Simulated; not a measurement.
Crystal: Ti2Rh.

```xyz
3
Lattice="-1.5260 1.5260 4.9080 1.5260 -1.5260 4.9080 1.5260 1.5260 -4.9080" Properties=species:S:1:pos:R:3 pbc="T T T"
Rh    0.0000    0.0000    0.0000
Ti    0.0000    0.0000    3.3219
Ti    0.0000    0.0000    6.4940
```

The cell comes from a database or a generator and needn't be the stable form of this composition.

```yaml
Program: an electronic-structure code
Task: single point
Functional: PBEsol
Potentials_or_basis: built-in PAW
Cutoff: "420 eV (not typed: the program's choice for these potentials)"
k_mesh: 12 × 12 × 12
Occupations: fermi-dirac, width 0.05 eV
Spin: no spin polarisation
```

On this cell: pressure -4.2 GPa; largest force 0.012 eV/Å; band gap on the k mesh none (metal or under the smearing width).

The same run follows on a disturbed copy (atoms moved at random, drawn with an rms of 0.05 Å):

```
Rh Ti
1.0
    -1.52600    1.52600    4.90797
     1.52600   -1.52600    4.90797
     1.52600    1.52600   -4.90797
Rh Ti
1 2
Direct
  0.99034 0.00064 0.98764
  0.33760 0.34528 0.00066
  0.65895 0.66384 0.99180
```

What does the disturbed cell give?

The energy (extrapolated to zero smearing) moves by +1.4 meV/atom; pressure -4.3 GPa; largest force 0.209 eV/Å; band gap on the k mesh none (metal or under the smearing width).

Forces on the atoms (eV/Å):
```
Rh   0.037  0.099  0.124
Ti  -0.122 -0.105  0.067
Ti   0.086  0.006 -0.191
```

Stress tensor (GPa, compression positive):
```
-4.09  0.01 -0.22
 0.01 -4.09 -0.10
-0.22 -0.10 -4.84
```

Caveats: the PAW data sets come from PBE, with cores solved anew for the run's functional, which leaves a small shift of forces and pressure.

Of two timed runs behind this (PBEsol single point; inputs of 3 atoms), the shorter needed 5.2 s of wall time and the longer 42 s, on one thread of Intel Xeon at 2.3 GHz. Launch command: `dft run input.yaml --threads 1 --pin off --max-ram 3584MiB --backend cpu --events-out ev --progress --plain --runs-dir out`. The hosts were shared with other jobs. The program was a development build.
